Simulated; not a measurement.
# TaSF3: trial inputs and their diagnosis

Aim: try 2 inputs for TaSF3 as typed, read how each ends, and find what has to change.

Program: an electronic-structure code, Gaussian basis. Level of theory: the settings change from run to run. These are calculated values, not measurements.

## Step 1: The molecule

An earlier PBE0-D4/def2-SVP relaxation fixed the geometry. Ta takes a core potential in def2 sets; no spin-orbit term is included.

5 atoms, charge 0, spin multiplicity 1.

Atoms are counted from 1 here; the program's logs count them from 0.

Bond lengths: Ta1–S2 2.148 Å, Ta1–F3 1.866 Å, Ta1–F4 1.866 Å, Ta1–F5 1.866 Å. Angles: S2–Ta1–F3 107.5°, S2–Ta1–F4 107.5°, S2–Ta1–F5 107.5°, F3–Ta1–F4 111.4°, F3–Ta1–F5 111.4°, F4–Ta1–F5 111.3°.

## Step 2: Attempt 1

File in.yaml:

```yaml
crystal:
  periodic: [false, false, false]
  atoms:
    - {symbol: Ta, position_ang: [0.136058, -0.048595, -0.147983]}
    - {symbol: S, position_ang: [-0.025910, -0.060967, 4.570589]}
    - {symbol: F, position_ang: [3.922315, 0.013406, -1.405909]}
    - {symbol: F, position_ang: [-1.964740, 3.325084, -1.280057]}
    - {symbol: F, position_ang: [-1.939342, -3.378860, -1.514061]}
basis:
  gaussian: {orbitals: def2-SVPD}
total_charge: 1
magnetization: {spin_polarized: true, initial_magnetization: 1}
hamiltonian: {xc: {name: wB97}}
scf: {omitted_lower_state_checks: [starts]}
output: {forces: true}
```

Run with:

```
> dft run in.yaml --threads 4 --pin off --events-out ev --progress --plain --max-ram 3916MiB
```

What it wrote:

```text
Functional definition: wB97
  name "wB97"
  cite "Chai & Head-Gordon, J. Chem. Phys. 128, 084106 (2008) doi:10.1063/1.2834918"
  cite "Becke, J. Chem. Phys. 107, 8554 (1997) doi:10.1063/1.475007"
  parameter omega = 0.4/bohr
  parameter cx1 = 1.13116
  parameter cx2 = -2.74915
  parameter cx3 = 12.0900
  parameter cx4 = -5.71642
  parameter css1 = -2.55352
  parameter css2 = 11.8926
  parameter css3 = -26.9452
  parameter css4 = 17.0927
  parameter cos1 = 3.99051
  parameter cos2 = -17.0066
  parameter cos3 = 1.07292
  parameter cos4 = 8.88211
  # The coefficients of nought are those of the uniform gas.
  exchange = spin_sum(e_x_unif_sr(omega)*poly(b97_u_x, 1, cx1, cx2, cx3, cx4)) + exact_x_lr(omega)
  correlation = spin_sum(e_c_pw_same_spin*poly(b97_u_same, 1, css1, css2, css3, css4))
      + integral(e_c_pw_opposite_spin*poly(b97_u_opposite, 1, cos1, cos2, cos3, cos4))
these checks for a lower state are left out or cut short: starts
1141 factors; their error is unknown
491 factors; integrals over basis functions are off by at most 7.6e-5 eV
mean field evaluation 1: about -20429.7103 eV, gradient 8.7e1 eV
mean field evaluation 2: about -19053.0940 eV, gradient 2.8e2 eV
mean field evaluation 4: about -20218.4494 eV, gradient 1.3e2 eV
mean field evaluation 8: about -20492.4762 eV, gradient 7.9e0 eV
mean field evaluation 16: about -20501.3878 eV, gradient 6.5e-1 eV
mean field evaluation 32: about -20501.7240 eV, gradient 1.2e0 eV
Error: SIGTERM received: run cancelled behind 46 evaluations of the mean field
```

Wall time 91 s (4 threads of Arm Neoverse V2, shared host).

**Diagnosis.** The run hit its time limit. The geometry is stretched to more than twice its size. The shortest distance is 3.99 Å (Ta1–F3), against 1.87 Å in the relaxed molecule. It also asks for charge 1 and multiplicity 2, another species or state than the molecule above. Fix: use the relaxed coordinates, and set charge and spin to those of the species named.

## Step 3: Attempt 2

File in.yaml:

```yaml
crystal:
  periodic: [false, false, false]
  atoms:
    - {symbol: Ta, position_ang: [-0.000126, 0.000571, -0.092905]}
    - {symbol: S, position_ang: [0.009576, -0.016838, 2.055244]}
    - {symbol: F, position_ang: [1.776940, 0.009887, -0.662421]}
    - {symbol: F, position_ang: [-0.896502, 1.544018, -0.637309]}
    - {symbol: F, position_ang: [-0.889877, -1.537628, -0.662619]}
basis:
  gaussian: {orbitals: cc-pVTZ-PP}
hamiltonian: {xc: {name: B3LYP5}}
scf: {omitted_lower_state_checks: [starts]}
```

Launched as before.

What it wrote:

```text
Functional definition: B3LYP5
  name "B3LYP5"
  cite "Stephens, Devlin, Chabalowski & Frisch, J. Phys. Chem. 98, 11623 (1994) doi:10.1021/j100096a001"
  cite "Becke, Phys. Rev. A 38, 3098 (1988) doi:10.1103/PhysRevA.38.3098"
  cite "Lee, Yang & Parr, Phys. Rev. B 37, 785 (1988) doi:10.1103/PhysRevB.37.785"
  cite "Vosko, Wilk & Nusair, Can. J. Phys. 58, 1200 (1980) doi:10.1139/p80-159"
  parameter a0 = 0.2
  parameter ax = 0.72
  parameter ac = 0.81
  exchange = (1 - a0 - ax)*slater_x + ax*b88_x + a0*exact_x
  correlation = (1 - ac)*vwn5_c + ac*lyp_c
these checks for a lower state are left out or cut short: starts
Error: <dir> the basis set cc-pVTZ-PP has no functions for S
```

Run time: 0.05 s. Hardware: 4 threads of Arm Neoverse V2, shared host.

Diagnosis: The program refused the input. The basis set is misnamed or doesn't suit the job. Cure: name an orbital basis set that the library holds for every element here.

## Step 4: Summary

| attempt | level | ended | cause | time |
| --- | --- | --- | --- | --- |
| 1 | wB97/def2-SVPD | timeout | the geometry is stretched to more than twice its size | 91 s |
| 2 | B3LYP5/cc-pVTZ-PP | refused | the basis set is misnamed or doesn't suit the job | 0.05 s |

1 timeout, 1 refused. A refusal costs next to no computing time.
